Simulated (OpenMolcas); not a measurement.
# Pt⁷⁺: CASSCF and CASPT2 terms and fine-structure levels, part 2 of 2

Aim: the low terms and levels of Pt⁷⁺, with their order and spacing, then second-order correlation under several settings.

OpenMolcas 26.06; ANO-RCC-VDZP, DKH2, active space 3 electrons in 5 orbitals (5d), orbitals: per spin and parity.

## (7) CASPT2: IPEA 0, imaginary shift 0.1 (closed shells correlated: 5s 5p)

File a.inp:

```
>>> COPY JOB001 $Project.JobIph
&CASPT2
Multistate=10 1 2 3 4 5 6 7 8 9 10
Frozen=14 16
IPEA=0.0
Imaginary=0.1
MaxIter=60
WThr=0.0 0.3 0.05
PrWF=0.5
NoMix
>>> COPY JOB002 $Project.JobIph
&CASPT2
Multistate=40 1 2 3 4 5 6 7 8 9 10 11 12 13 14 15 16 17 18 19 20 21 22
23 24 25 26 27 28 29 30 31 32 33 34 35 36 37 38 39 40
Frozen=14 16
IPEA=0.0
Imaginary=0.1
MaxIter=60
WThr=0.0 0.3 0.05
PrWF=0.5
NoMix
```

Run with:

```sh
$ OMP_NUM_THREADS=1 MOLCAS_MEM=1689 MOLCAS_PROJECT=a pymolcas a.inp > a.log
```

Log:

```text
Orbital specifications:
      -----------------------

      Symmetry species                           1   2
                                                ag  au
      Frozen orbitals                           14  16
      Inactive orbitals                          1   3
      Active orbitals                            5   0
      Secondary orbitals                         7  13
      Deleted orbitals                           0   0
      Number of basis functions                 27  32
Type of calculation                        MS-CASPT2
      Fock operator                              state-specific
      IPEA shift                                 0.00
      Real shift                                 0.00
      Imaginary shift                            0.10
      The input orbitals will be transformed to quasi-canonical
Reference energy:      -18384.1434149980
      E2 (Non-variational):      -0.1428829457
      Shift correction:          -0.0000463588
      E2 (Variational):          -0.1429293045
      Total energy:          -18384.2863443025
      Residual norm:              0.0000001133
      Reference weight:           0.97560
      Contributions to the CASPT2 correlation energy
      Active & Virtual Only:         -0.0088129867
      One Inactive Excited:          -0.0667534254
      Two Inactive Excited:          -0.0673165336
Reference energy:      -18384.1434149980
      E2 (Non-variational):      -0.1428779697
      Shift correction:          -0.0000463532
      E2 (Variational):          -0.1429243228
      Total energy:          -18384.2863393208
      Residual norm:              0.0000001131
      Reference weight:           0.97560
      Contributions to the CASPT2 correlation energy
      Active & Virtual Only:         -0.0088123020
      One Inactive Excited:          -0.0667507700
      Two Inactive Excited:          -0.0673148977
::    CASPT2 Root  1     Total energy: -18384.28634430
::    CASPT2 Root  2     Total energy: -18384.28633932
::    CASPT2 Root  3     Total energy: -18384.28780011
::    CASPT2 Root  4     Total energy: -18384.28817790
::    CASPT2 Root  5     Total energy: -18384.28718050
::    CASPT2 Root  6     Total energy: -18384.28664872
::    CASPT2 Root  7     Total energy: -18384.28729755
::    CASPT2 Root  8     Total energy: -18384.22564732
::    CASPT2 Root  9     Total energy: -18384.22564732
::    CASPT2 Root 10     Total energy: -18384.22564732
::    MS-CASPT2 Root  1     Total energy: -18384.28829566
::    MS-CASPT2 Root  2     Total energy: -18384.28785770
::    MS-CASPT2 Root  3     Total energy: -18384.28742927
::    MS-CASPT2 Root  4     Total energy: -18384.28703929
::    MS-CASPT2 Root  5     Total energy: -18384.28661334
::    MS-CASPT2 Root  6     Total energy: -18384.28631614
::    MS-CASPT2 Root  7     Total energy: -18384.28624062
::    MS-CASPT2 Root  8     Total energy: -18384.22564694
::    MS-CASPT2 Root  9     Total energy: -18384.22564639
::    MS-CASPT2 Root 10     Total energy: -18384.22564504
Orbital specifications:
      -----------------------

      Symmetry species                           1   2
                                                ag  au
      Frozen orbitals                           14  16
      Inactive orbitals                          1   3
      Active orbitals                            5   0
      Secondary orbitals                         7  13
      Deleted orbitals                           0   0
      Number of basis functions                 27  32
Type of calculation                        MS-CASPT2
      Fock operator                              state-specific
      IPEA shift                                 0.00
      Real shift                                 0.00
      Imaginary shift                            0.10
      The input orbitals will be transformed to quasi-canonical
Reference energy:      -18384.0653417183
      E2 (Non-variational):      -0.1514801324
      Shift correction:          -0.0000570589
      E2 (Variational):          -0.1515371913
      Total energy:          -18384.2168789096
      Residual norm:              0.0000001432
      Reference weight:           0.97294
      Contributions to the CASPT2 correlation energy
      Active & Virtual Only:         -0.0110323207
      One Inactive Excited:          -0.0710521744
      Two Inactive Excited:          -0.0693956374
Reference energy:      -18384.0653417183
      E2 (Non-variational):      -0.1514611422
      Shift correction:          -0.0000572771
      E2 (Variational):          -0.1515184193
      Total energy:          -18384.2168601376
      Residual norm:              0.0000001427
      Reference weight:           0.97293
      Contributions to the CASPT2 correlation energy
      Active & Virtual Only:         -0.0110413729
      One Inactive Excited:          -0.0710389228
      Two Inactive Excited:          -0.0693808464
::    CASPT2 Root  1     Total energy: -18384.21687891
::    CASPT2 Root  2     Total energy: -18384.21686014
::    CASPT2 Root  3     Total energy: -18384.21686197
::    CASPT2 Root  4     Total energy: -18384.21687071
::    CASPT2 Root  5     Total energy: -18384.21687226
::    CASPT2 Root  6     Total energy: -18384.21687861
::    CASPT2 Root  7     Total energy: -18384.21686721
::    CASPT2 Root  8     Total energy: -18384.21686889
::    CASPT2 Root  9     Total energy: -18384.21684357
::    CASPT2 Root 10     Total energy: -18384.19038731
::    CASPT2 Root 11     Total energy: -18384.19226930
::    CASPT2 Root 12     Total energy: -18384.19056908
::    CASPT2 Root 13     Total energy: -18384.19094319
::    CASPT2 Root 14     Total energy: -18384.19465550
::    CASPT2 Root 15     Total energy: -18384.19180230
::    CASPT2 Root 16     Total energy: -18384.19161868
::    CASPT2 Root 17     Total energy: -18384.19276489
::    CASPT2 Root 18     Total energy: -18384.19239364
::    CASPT2 Root 19     Total energy: -18384.19188218
::    CASPT2 Root 20     Total energy: -18384.19228233
::    CASPT2 Root 21     Total energy: -18384.19453601
::    CASPT2 Root 22     Total energy: -18384.19350046
::    CASPT2 Root 23     Total energy: -18384.19058411
::    CASPT2 Root 24     Total energy: -18384.19015659
::    CASPT2 Root 25     Total energy: -18384.19015259
::    CASPT2 Root 26     Total energy: -18384.19015286
::    CASPT2 Root 27     Total energy: -18384.19015403
::    CASPT2 Root 28     Total energy: -18384.19015303
::    CASPT2 Root 29     Total energy: -18384.13065991
::    CASPT2 Root 30     Total energy: -18384.13067423
```

This run: 8.1 s of run time, 1 thread, shared host.

SS-CASPT2: lowest energy less the reference's lowest, -0.1437 hartree; reference weights 0.970 to 0.976. 

Levels with spin-orbit coupling, from the RASSI matrix with the averaged CASPT2 term energies on its diagonal:

```
Configuration   Term     J  E (cm-1)  Leading %    Second
          5d3     4F   3/2       0.0         76  19 2D(1)
          5d3     4F   5/2     10490         93   6 2D(1)
          5d3     4F   7/2     17760         78     19 2G
          5d3     4P   3/2     20190         47     32 2P
          5d3     4F   9/2     21570         44     38 2G
          5d3     4P   1/2     23640         72     28 2P
          5d3     2G   7/2     33140         75     22 4F
          5d3     4P   5/2     34810         86   5 2D(1)
          5d3     2H   9/2     35100         54     42 4F
          5d3  2D(1)   3/2     39750         46     40 4P
          5d3     2P   1/2     42800         72     28 4P
          5d3     2H  11/2     45710        100          
          5d3  2D(1)   5/2     48410         85   6 2D(2)
          5d3     2F   5/2     54020         82  13 2D(2)
          5d3     2G   9/2     54120         58     28 2H
          5d3     2F   7/2     56020         93      6 2G
          5d3     2P   3/2     59100         59  23 2D(1)
          5d3  2D(2)   3/2     80750         94   4 2D(1)
          5d3  2D(2)   5/2     83080         76     16 2F
```

## (8) The methods side by side

A. CASSCF
B. SS-CASPT2, IPEA 0.25, imaginary shift 0.1 (closed shells correlated: 5s 5p)
C. SS-CASPT2, IPEA 0, imaginary shift 0.1 (closed shells correlated: 5s 5p)

Energies in cm-1 above each method's lowest level.

| level | A | B | C |
| --- | --- | --- | --- |
| 5d3 4F 3/2 | 0.0 | 0.0 | 0.0 |
| 5d3 4F 5/2 | 10036 | 10440 | 10490 |
| 5d3 4F 7/2 | 17496 | 17750 | 17760 |
| 5d3 4P 1/2 | 24860 | 23790 | 23640 |
| 5d3 2G 7/2 | 33908 | 33310 | 33140 |
| 5d3 2H 9/2 | 35272 | 35160 | 35100 |
| 5d3 4P 5/2 | 36337 | 34960 | 34810 |
| 5d3 2P 1/2 | 43881 | 42970 | 42800 |
| 5d3 2H 11/2 | 46416 | 45860 | 45710 |
| 5d3 2D 5/2(1) | 50862 | 48660 | 48410 |
| 5d3 2G 9/2 | 54854 | 54290 | 54120 |
| 5d3 2F 5/2 | 56849 | 54240 | 54020 |
| 5d3 2F 7/2 | 58590 | 56270 | 56020 |
| 5d3 2P 3/2 | 60603 | 59280 | 59100 |
| 5d3 2D 3/2(2) | 84942 | 80850 | 80750 |
| 5d3 2D 5/2(2) | 86930 | 83210 | 83080 |

## (9) Results

What follows sums up all 2 parts.

| quantity | value |
| --- | --- |
| method | SS-CASPT2, IPEA 0.25, imaginary shift 0.1 (closed shells correlated: 5s 5p) |
| lowest level | 5d3 4F 3/2, 77 % of that term, g = 0.518 |
| ground level listed by NIST | 4F3/2 |
| first excited level | 5d3 4F 5/2 at 10440 cm-1 |
| lowest level of another term | 5d3 4P 3/2 at 20330 cm-1 |
| spin-orbit lowering of the lowest level | 21277 cm-1 |
| strongest of the lines computed, by gA (one parity, so forbidden lines), at CASSCF energies | 5d3 2G 9/2 → 5d3 2G 7/2, 477.4 nm, A = 9.07e+01 s⁻¹ |

Cost and accuracy by method:

| method | time of its own steps | time with the reference | mean absolute difference from method B (cm-1) |
| --- | --- | --- | --- |
| A. CASSCF | 15 s | 15 s | 1400 |
| B. SS-CASPT2, IPEA 0.25, imaginary shift 0.1, +5s 5p | 8.2 s | 23 s | 0 |
| C. SS-CASPT2, IPEA 0, imaginary shift 0.1, +5s 5p | 8.1 s | 23 s | 140 |

Times are of one thread on a shared host.

In words: The multiplet 4F is regular; its intervals divided by the larger J differ by 139 % of their mean, where Landé's rule for pure LS coupling makes them equal. Second-order correlation (method B) scales the levels of the lowest configuration above 5000 cm⁻¹ by 0.95 to 1.04. Only the configurations of the active space and the roots asked for are present. The lowest level holds only 77 % of its leading term, so the LS label is a loose one. CASPT2 does not keep the components of a term degenerate, and the means are used. The basis is small and contracted for the neutral atom, so it is rough for this charge. Only valence configurations of the active space appear, up to the ionisation limit; * or ° marks odd parity.

Time and hardware: 3 timed runs behind this needed 8.1 to 15 s of wall time each, on one thread (processor not recorded).
